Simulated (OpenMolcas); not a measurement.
# Ru⁴⁺ among point charges: CASSCF and CASPT2 levels and susceptibility, part 2 of 2

How does a field of 4 point charges split the states of Ru⁴⁺, and what χT follows?

OpenMolcas 26.06; ANO-RCC-VTZP, DKH2, active space 4 electrons in 5 orbitals (4d), orbitals: per spin and parity. Surroundings: 4 point charges of -2.5 e arranged as a tetrahedron (Td), 1.91 Å from the ion. Earlier steps stand in the parts before.

### 7 CASPT2: IPEA 0.25, imaginary shift 0.1 (closed shells correlated: 4s 4p)

The input, a.inp:

```
>>> COPY JOB001 $Project.JobIph
&CASPT2
Multistate=5 1 2 3 4 5
NoMult
Frozen=14
IPEA=0.25
Imaginary=0.1
MaxIter=60
WThr=0.0 0.3 0.05
PrWF=0.5
NoMix
>>> COPY JOB002 $Project.JobIph
&CASPT2
Multistate=45 1 2 3 4 5 6 7 8 9 10 11 12 13 14 15 16 17 18 19 20 21 22
23 24 25 26 27 28 29 30 31 32 33 34 35 36 37 38 39 40 41 42 43 44 45
NoMult
Frozen=14
IPEA=0.25
Imaginary=0.1
MaxIter=60
WThr=0.0 0.3 0.05
PrWF=0.5
NoMix
>>> COPY JOB003 $Project.JobIph
&CASPT2
Multistate=50 1 2 3 4 5 6 7 8 9 10 11 12 13 14 15 16 17 18 19 20 21 22
23 24 25 26 27 28 29 30 31 32 33 34 35 36 37 38 39 40 41 42 43 44 45 46
47 48 49 50
NoMult
Frozen=14
IPEA=0.25
Imaginary=0.1
MaxIter=60
WThr=0.0 0.3 0.05
PrWF=0.5
NoMix
```

The program printed:

```text
Orbital specifications:
      -----------------------

      Symmetry species                           1
                                                 a
      Frozen orbitals                           14
      Inactive orbitals                          4
      Active orbitals                            5
      Secondary orbitals                        45
      Deleted orbitals                           0
      Number of basis functions                 68
Type of calculation                        SS-CASPT2
      Fock operator                              state-specific
      IPEA shift                                 0.25
      Real shift                                 0.00
      Imaginary shift                            0.10
      The input orbitals will be transformed to quasi-canonical
Reference energy:       -4535.0489505640
      E2 (Non-variational):      -0.3325402306
      Shift correction:          -0.0001053845
      E2 (Variational):          -0.3326456151
      Total energy:           -4535.3815961792
      Residual norm:              0.0000005479
      Reference weight:           0.94812
      Contributions to the CASPT2 correlation energy
      Active & Virtual Only:         -0.0402784648
      One Inactive Excited:          -0.1659793311
      Two Inactive Excited:          -0.1262824347
Reference energy:       -4535.0489505640
      E2 (Non-variational):      -0.3325240846
      Shift correction:          -0.0001053159
      E2 (Variational):          -0.3326294004
      Total energy:           -4535.3815799644
      Residual norm:              0.0000005412
      Reference weight:           0.94812
      Contributions to the CASPT2 correlation energy
      Active & Virtual Only:         -0.0402634482
      One Inactive Excited:          -0.1659820351
      Two Inactive Excited:          -0.1262786013
::    CASPT2 Root  1     Total energy:  -4535.38159618
::    CASPT2 Root  2     Total energy:  -4535.38157996
::    CASPT2 Root  3     Total energy:  -4535.38157860
::    CASPT2 Root  4     Total energy:  -4535.36308649
::    CASPT2 Root  5     Total energy:  -4535.36303898
Orbital specifications:
      -----------------------

      Symmetry species                           1
                                                 a
      Frozen orbitals                           14
      Inactive orbitals                          4
      Active orbitals                            5
      Secondary orbitals                        45
      Deleted orbitals                           0
      Number of basis functions                 68
Type of calculation                        SS-CASPT2
      Fock operator                              state-specific
      IPEA shift                                 0.25
      Real shift                                 0.00
      Imaginary shift                            0.10
      The input orbitals will be transformed to quasi-canonical
Reference energy:       -4534.9711012375
      E2 (Non-variational):      -0.3385803818
      Shift correction:          -0.0001220815
      E2 (Variational):          -0.3387024633
      Total energy:           -4535.3098037008
      Residual norm:              0.0000001281
      Reference weight:           0.94663
      Contributions to the CASPT2 correlation energy
      Active & Virtual Only:         -0.0454394418
      One Inactive Excited:          -0.1666957760
      Two Inactive Excited:          -0.1264451641
Reference energy:       -4534.9711012375
      E2 (Non-variational):      -0.3388461733
      Shift correction:          -0.0001226729
      E2 (Variational):          -0.3389688462
      Total energy:           -4535.3100700836
      Residual norm:              0.0000001289
      Reference weight:           0.94652
      Contributions to the CASPT2 correlation energy
      Active & Virtual Only:         -0.0455614227
      One Inactive Excited:          -0.1668056739
      Two Inactive Excited:          -0.1264790767
::    CASPT2 Root  1     Total energy:  -4535.30980370
::    CASPT2 Root  2     Total energy:  -4535.31007008
::    CASPT2 Root  3     Total energy:  -4535.30900325
::    CASPT2 Root  4     Total energy:  -4535.30386272
::    CASPT2 Root  5     Total energy:  -4535.30358262
::    CASPT2 Root  6     Total energy:  -4535.30352727
::    CASPT2 Root  7     Total energy:  -4535.29756383
::    CASPT2 Root  8     Total energy:  -4535.29764087
::    CASPT2 Root  9     Total energy:  -4535.29706057
::    CASPT2 Root 10     Total energy:  -4535.29164482
::    CASPT2 Root 11     Total energy:  -4535.29198156
::    CASPT2 Root 12     Total energy:  -4535.29156662
::    CASPT2 Root 13     Total energy:  -4535.29157054
::    CASPT2 Root 14     Total energy:  -4535.29162708
::    CASPT2 Root 15     Total energy:  -4535.29070859
::    CASPT2 Root 16     Total energy:  -4535.29127317
::    CASPT2 Root 17     Total energy:  -4535.29119169
::    CASPT2 Root 18     Total energy:  -4535.27884779
::    CASPT2 Root 19     Total energy:  -4535.27904014
::    CASPT2 Root 20     Total energy:  -4535.27901646
::    CASPT2 Root 21     Total energy:  -4535.28165131
::    CASPT2 Root 22     Total energy:  -4535.28166647
::    CASPT2 Root 23     Total energy:  -4535.28171293
::    CASPT2 Root 24     Total energy:  -4535.27988622
::    CASPT2 Root 25     Total energy:  -4535.27668027
::    CASPT2 Root 26     Total energy:  -4535.27683194
::    CASPT2 Root 27     Total energy:  -4535.26879188
::    CASPT2 Root 28     Total energy:  -4535.26164341
::    CASPT2 Root 29     Total energy:  -4535.26165453
::    CASPT2 Root 30     Total energy:  -4535.26164252
Orbital specifications:
      -----------------------

      Symmetry species                           1
                                                 a
      Frozen orbitals                           14
      Inactive orbitals                          4
      Active orbitals                            5
      Secondary orbitals                        45
      Deleted orbitals                           0
      Number of basis functions                 68
Type of calculation                        SS-CASPT2
      Fock operator                              state-specific
      IPEA shift                                 0.25
      Real shift                                 0.00
      Imaginary shift                            0.10
      The input orbitals will be transformed to quasi-canonical
Reference energy:       -4534.9430297594
      E2 (Non-variational):      -0.3364540465
      Shift correction:          -0.0001009834
      E2 (Variational):          -0.3365550298
      Total energy:           -4535.2795847892
      Residual norm:              0.0000007579
      Reference weight:           0.94863
      Contributions to the CASPT2 correlation energy
      Active & Virtual Only:         -0.0447905559
      One Inactive Excited:          -0.1658805917
      Two Inactive Excited:          -0.1257828989
Reference energy:       -4534.9305717863
      E2 (Non-variational):      -0.3425934238
      Shift correction:          -0.0001160037
      E2 (Variational):          -0.3427094275
      Total energy:           -4535.2732812138
      Residual norm:              0.0000000825
      Reference weight:           0.94608
      Contributions to the CASPT2 correlation energy
      Active & Virtual Only:         -0.0447983766
      One Inactive Excited:          -0.1736651836
      Two Inactive Excited:          -0.1241298636
::    CASPT2 Root  1     Total energy:  -4535.27958479
::    CASPT2 Root  2     Total energy:  -4535.27328121
::    CASPT2 Root  3     Total energy:  -4535.27149803
::    CASPT2 Root  4     Total energy:  -4535.27301273
::    CASPT2 Root  5     Total energy:  -4535.26364130
::    CASPT2 Root  6     Total energy:  -4535.26419924
::    CASPT2 Root  7     Total energy:  -4535.26370159
::    CASPT2 Root  8     Total energy:  -4535.25780195
::    CASPT2 Root  9     Total energy:  -4535.25763254
::    CASPT2 Root 10     Total energy:  -4535.25704571
::    CASPT2 Root 11     Total energy:  -4535.25065005
::    CASPT2 Root 12     Total energy:  -4535.25072772
::    CASPT2 Root 13     Total energy:  -4535.25068466
::    CASPT2 Root 14     Total energy:  -4535.25070009
::    CASPT2 Root 15     Total energy:  -4535.25166215
::    CASPT2 Root 16     Total energy:  -4535.25146817
::    CASPT2 Root 17     Total energy:  -4535.25175913
::    CASPT2 Root 18     Total energy:  -4535.24115273
::    CASPT2 Root 19     Total energy:  -4535.24096270
::    CASPT2 Root 20     Total energy:  -4535.23887425
::    CASPT2 Root 21     Total energy:  -4535.23901350
::    CASPT2 Root 22     Total energy:  -4535.23887809
::    CASPT2 Root 23     Total energy:  -4535.23518581
::    CASPT2 Root 24     Total energy:  -4535.23519273
::    CASPT2 Root 25     Total energy:  -4535.23513783
::    CASPT2 Root 26     Total energy:  -4535.23016082
::    CASPT2 Root 27     Total energy:  -4535.21621493
::    CASPT2 Root 28     Total energy:  -4535.21643225
::    CASPT2 Root 29     Total energy:  -4535.21258679
::    CASPT2 Root 30     Total energy:  -4535.20736519
```

This run took 23 s in all on 1 thread of AMD EPYC 9R14 (Zen 4), shared host.

SS-CASPT2: lowest energy less the reference's lowest, -0.3326 hartree; reference weights 0.931 to 0.949.

Spin-free states, with their symmetry labels:

```
state  degeneracy  E (cm-1)  free-ion L (%)
  5T2           3         0         D (100)
   5E           2      4065         D (100)
  3T1           3     15793          H (67)
  3T2           3     17103          H (81)
  3T1           3     18472          H (68)
   3E           2     19703          H (86)
  3T2           3     19752          G (69)
  3T1           3     19868          P (63)
  3T2           3     21927          F (68)
  3A2           1     22320         F (100)
  1A1           1     22386          I (51)
  3T1           3     22522          H (38)
   3E           2     23007          G (85)
  1T1           3     23920          I (69)
  3A1           1     24755         G (100)
  1T2           3     25840          I (96)
  3T1           3     26323          G (52)
  3T2           3     26336          D (95)
   1E           2     27186          G (63)
  1A1           1     27333          I (47)
  1T1           3     28522          G (68)
   3E           2     28723          D (96)
  1A2           1     28726          I (98)
  1T2           3     28729          I (79)
```

With spin-orbit coupling:

| E (cm-1) | Degeneracy | Label | 2S+1 |
| --- | --- | --- | --- |
| 0 | 1 | A1 | 5 |
| 350 | 3 | T1 | 5 |
| 720 | 3 | T2 | 5 |
| 1380 | 2 | E | 5 |
| 1620 | 3 | T1 | 5 |
| 2200 | 3 | T2 | 5 |
| 5470 | 1 | A2 | 5 |
| 5570 | 3 | T2 | 5 |
| 5670 | 2 | E | 5 |
| 5730 | 3 | T1 | 5 |
| 5780 | 1 | A1 | 5 |
| 14990 | 1 | A1 | 3 |
| 16660 | 3 | T1 | 3 |
| 16770 | 2 | E | 3 |
| 17310 | 3 | T2 | 3 |
| 17810 | 3 | T1 | 3 |
| 18220 | 1 | A2 | 3 |
| 18400 | 3 | T2 | 3 |
| 18750 | 2 | E | 3 |
| 19120 | 3 | T1 | 3 |
| 19210 | 1 | A1 | 3 |
| 19270 | 3 | T2 | 3 |
| 19380 | 2 | E | 3 |
| 20150 | 1 | A2 | 3 |

Powder χT (cm³ K/mol): 0.01 at 2 K, 0.02 at 5 K, 0.04 at 10 K, 0.09 at 20 K, 0.22 at 50 K, 0.44 at 100 K, 0.65 at 150 K, 0.83 at 200 K, 0.97 at 250 K, 1.09 at 300 K.

### 8 The methods side by side

A. CASSCF
B. SS-CASPT2, IPEA 0.25, imaginary shift 0.1 (closed shells correlated: 4s 4p)

```
method  ground state  first state of that spin (cm-1)  first gap with spin-orbit (cm-1)  χT at 300 K
     A           5T2                          5E 3867                             336.3         1.11
     B           5T2                          5E 4065                             353.7         1.09
```

### 9 Results

The summary covers parts 1 to 2.

| quantity | value |
| --- | --- |
| method | SS-CASPT2, IPEA 0.25, imaginary shift 0.1 (closed shells correlated: 4s 4p) |
| spin-free ground state | 5T2, 3-fold in its orbital part |
| first state of the same spin within the active space | 5E at 4070 cm⁻¹ |
| lowest level | 1-fold A1 |
| next level | 353.7 cm⁻¹ |
| χT at 300 K | 1.09 cm³ K/mol |
| effective moment at 300 K | 2.95 μB |

Cost by method:

```
                                              method  time of its own steps  time with the reference
                                           A. CASSCF                   28 s                     28 s
B. SS-CASPT2, IPEA 0.25, imaginary shift 0.1, +4s 4p                   23 s                     52 s
```

Times are of one thread on a shared host.

What this shows: The spin-free ground state (5T2) comes to 100 % from free-ion D terms and keeps the highest spin of the shell. χT at 300 K is 1.09, against 3.01 cm³ K/mol for the spin alone, so spin-orbit coupling lowers it. An active space of the d shell alone favours high spin; real ions in strong fields can be low spin. CASPT2 does not keep the components of a term degenerate, and the means are used. The field of point charges can differ much from that of real complexes. This is an electrostatic model: the charges have no orbitals.
